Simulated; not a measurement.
# Cs2AgSbBr6 (Fm-3m): cell relaxations under several functionals from a Python script

A script is to give cell relaxations under several functionals; the system is Cs2AgSbBr6 (Fm-3m).

Program: the Python package of the program. The levels of theory stand in the script. These are calculated values, not measurements.

### Step 1. The system

Symmetry: Fm-3m, No. 225, cubic system. The conventional cell has a = 11.379 Å, b = 11.379 Å, c = 11.379 Å, α = 90.00°, β = 90.00°, γ = 90.00°. Around Cs (site symmetry -43m) lie 12 Br at 4.02 Å. Around Ag (site symmetry m-3m) lie 6 Br at 2.86 Å. Sb (site symmetry m-3m) is surrounded by 6 Br at 2.83 Å. Br (site symmetry 4mm) has 1 Sb at 2.83 Å and 1 Ag at 2.86 Å and 4 Cs at 4.02 Å as nearest neighbours.

No structure file is read: the coordinates are typed or built in the script.

### Step 2. The code

Input file cs2agsbbr6.py:

```python
"""Relaxed cell of Cs2AgSbBr6 under several functionals."""

import dft
from ase import Atoms
import numpy as np

config = {
    "smearing": "fixed",
    "kspacing": 0.34,
}

def edges_and_angles(cell):
    cell = np.asarray(cell)
    a, b, c = np.linalg.norm(cell, axis=1)
    cosines = cell[1] @ cell[2] / (b * c), cell[0] @ cell[2] / (a * c), cell[0] @ cell[1] / (a * b)
    return (a, b, c, *np.degrees(np.arccos(cosines)))


def main() -> None:
    atoms = Atoms(
        ["Cs", "Cs", "Ag", "Sb", "Br", "Br", "Br", "Br", "Br", "Br"],
        scaled_positions=[
            (0.75, 0.75, 0.75),
            (0.25, 0.25, 0.25),
            (0.5, 0.5, 0.5),
            (0.0, 0.0, 0.0),
            (0.751554, 0.248446, 0.248446),
            (0.248446, 0.248446, 0.751554),
            (0.248446, 0.751554, 0.751554),
            (0.248446, 0.751554, 0.248446),
            (0.751554, 0.248446, 0.751554),
            (0.751554, 0.751554, 0.248446),
        ],
        cell=[
            (0.0, 5.689253, 5.689253),
            (5.689253, 0.0, 5.689253),
            (5.689253, 5.689253, 0.0),
        ],
        pbc=True,
    )
    cell = dft.Crystal.from_ase(atoms)

    base = (
        cell.calculation()
        .occupations(config["smearing"])
        .kpoints(spacing=config["kspacing"])
        .basis(19 * dft.Ha)
        .relax(cell=True)
    )

    levels = [("lda", "none"), ("pbesol", "none"), ("pbesol", "d3bj")]
    print("level            a       b       c    alpha   beta  gamma  V/atom  steps")
    for name, dispersion in levels:
        seen = []
        run = base.functional(name, dispersion=dispersion).session().plan()
        outcome = run.execute(on_event=lambda e: seen.append(e) if e["event"] == "relax_step" else None)
        cell = outcome.lattice.cell_ang
        label = name if dispersion == "none" else f"{name}+{dispersion}"
        print("{:13s} {:7.4f} {:7.4f} {:7.4f} {:6.2f} {:6.2f} {:6.2f}".format(label, *edges_and_angles(cell)), f"{abs(np.linalg.det(cell)) / len(outcome.lattice.sites):7.3f} {len(seen):5d}")


if __name__ == "__main__":
    main()
```

### Step 3. What the engine is handed

The package turns the script's settings into the engine's input (first run):

```yaml
crystal:
  lattice:
    - [0.0, 5.689253, 5.689253]
    - [5.689253, 0.0, 5.689253]
    - [5.689253, 5.689253, 0.0]
  atoms:
    - { symbol: Cs, position: [0.75, 0.75, 0.75] }
    - { symbol: Cs, position: [0.25, 0.25, 0.25] }
    - { symbol: Ag, position: [0.5, 0.5, 0.5] }
    - { symbol: Sb, position: [0.0, 0.0, 0.0] }
    - { symbol: Br, position: [0.7515540000000002, 0.248446, 0.248446] }
    - { symbol: Br, position: [0.248446, 0.248446, 0.751554] }
    - { symbol: Br, position: [0.24844599999999992, 0.751554, 0.751554] }
    - { symbol: Br, position: [0.24844599999999992, 0.751554, 0.24844600000000008] }
    - { symbol: Br, position: [0.7515540000000002, 0.248446, 0.751554] }
    - { symbol: Br, position: [0.751554, 0.751554, 0.24844600000000008] }
basis:
  ecutwfc: 517.016338673772
kpoints:
  mp_grid:
    kspacing: 0.34
hamiltonian:
  xc: lda
  dispersion: none
scf:
  occupations:
    method: fixed
relax:
  cell: {}
```

### Step 4. Launch

Run with:

```sh
$ python cs2agsbbr6.py
```

Output:

```text
level            a       b       c    alpha   beta  gamma  V/atom  steps
lda            7.7022  7.7022  7.7022  60.00  60.00  60.00  32.309     6
pbesol         7.8351  7.8351  7.8351  60.00  60.00  60.00  34.011     6
pbesol+d3bj    7.7274  7.7274  7.7274  60.00  60.00  60.00  32.627     6
```

Run time: 1.9 min. Hardware: 1 thread of Arm Neoverse V2, shared host; peak memory 0.84 GiB.

### Step 5. What changed from run to run

The engine's inputs for the other runs:

Run 2, against run 1:

```diff
@@ -23 +23 @@
-  xc: lda
+  xc: pbesol
```

Run 3, against run 1:

```diff
@@ -23,2 +23,2 @@
-  xc: lda
-  dispersion: none
+  xc: pbesol
+  dispersion: d3bj
```

Lines on the test bed's own set-up are left out of the output.

### Step 6. The runs side by side

One row for each of the 3 runs:

| run | functional | dispersion | energy (eV/atom) | final volume (Å³/atom) | gap on the mesh (eV) | SCF cycles in all | CPU time (s) |
| --- | --- | --- | --- | --- | --- | --- | --- |
| 1 | lda | none | -4097.7593 | 32.31 | 1.29 | 42 | 38 |
| 2 | pbesol | none | -4153.1570 | 34.01 | 1.37 | 36 | 37 |
| 3 | pbesol | d3bj | -4153.4059 | 32.63 | 1.33 | 40 | 40 |

Totals hang on method, basis and potentials, so only like runs compare.

### Step 7. How the relaxation of run 1 went

Step by step:

| step | energy from step 1 (eV/cell) | largest force component (eV/Å) | pressure (GPa) | volume (Å³) |
| --- | --- | --- | --- | --- |
| 1 | 0.0000 | 0.0749 | -2.99 | 368.29 |
| 2 | -0.4121 | 0.2296 | -1.23 | 339.07 |
| 3 | -0.3812 | 0.5780 | 1.06 | 312.77 |
| 4 | -0.5020 | 0.0716 | -0.26 | 326.07 |
| 5 | -0.5066 | 0.0036 | 0.00 | 323.09 |
| 6 | -0.5054 | 0.0036 | 0.00 | 323.09 |

Step 1 is the start. Step 6 repeats the geometry before it on a plane-wave basis chosen anew for that cell, so its energy need not be comparable with the rows above. Step 3 was tried and not accepted.

Lengths and angles in the start's conventional setting:

|  | before | after | change |
| --- | --- | --- | --- |
| a (Å) | 11.379 | 10.893 | -4.3 % |
| b (Å) | 11.379 | 10.893 | -4.3 % |
| c (Å) | 11.379 | 10.893 | -4.3 % |
| volume (Å³/atom) | 36.83 | 32.31 | -12.3 % |
| shortest distance (Å) | 2.827 | 2.691 | -4.8 % |
| space group (0.01 Å) | Fm-3m | Fm-3m | same |

The run keeps the 48 symmetry operations of the start, so it could not have lowered the symmetry.

### Step 8. How the relaxation of run 3 went

The steps of the relaxation:

```csv
step,E - E(step 1) (eV/cell),largest force component (eV/Å),pressure (GPa),volume (Å³)
1,0.0000,0.0419,-2.65,368.29
2,-0.3239,0.2061,-1.13,342.27
3,-0.2840,0.5805,0.96,315.65
4,-0.4047,0.0669,-0.22,329.11
5,-0.4087,0.0033,0.00,326.27
6,-0.4080,0.0033,-0.01,326.27
```

Step 1 is the start. Step 6 repeats the geometry before it on a plane-wave basis chosen anew for that cell, so its energy need not be comparable with the rows above. Step 3 was tried and not accepted.

Lengths and angles in the start's conventional setting:

|  | before | after | change |
| --- | --- | --- | --- |
| a (Å) | 11.379 | 10.928 | -4.0 % |
| b (Å) | 11.379 | 10.928 | -4.0 % |
| c (Å) | 11.379 | 10.928 | -4.0 % |
| volume (Å³/atom) | 36.83 | 32.63 | -11.4 % |
| shortest distance (Å) | 2.827 | 2.707 | -4.3 % |
| space group (0.01 Å) | Fm-3m | Fm-3m | same |

Forces and stress were held to the start's 48 operations: a distortion of lower symmetry was not tested.

### Step 9. Summary of results

| quantity | value |
| --- | --- |
| runs compared | 3 |
| relaxed volume | 32.31 (lda) to 34.01 Å³/atom (pbesol) |
| gap on the mesh | 1.29 (run 1) to 1.37 eV (run 2) |

**Reading.** From smallest to largest: LDA (32.31 Å³ an atom, -12.3 % against the start), PBEsol+D3BJ (32.63 Å³ an atom, -11.4 % against the start) and PBEsol (34.01 Å³ an atom, -7.7 % against the start). The spread is 5.3 % in volume. In run 1, over 3 moves the cell shrank by 12.3 % in volume, and the space group stayed Fm-3m. In run 3, over 3 moves the cell shrank by 11.4 % in volume, and the space group stayed Fm-3m. Edges and angles that the script prints are those of the cell as typed, here a primitive one. This cell is a computed structure, which may not be the phase found in nature.
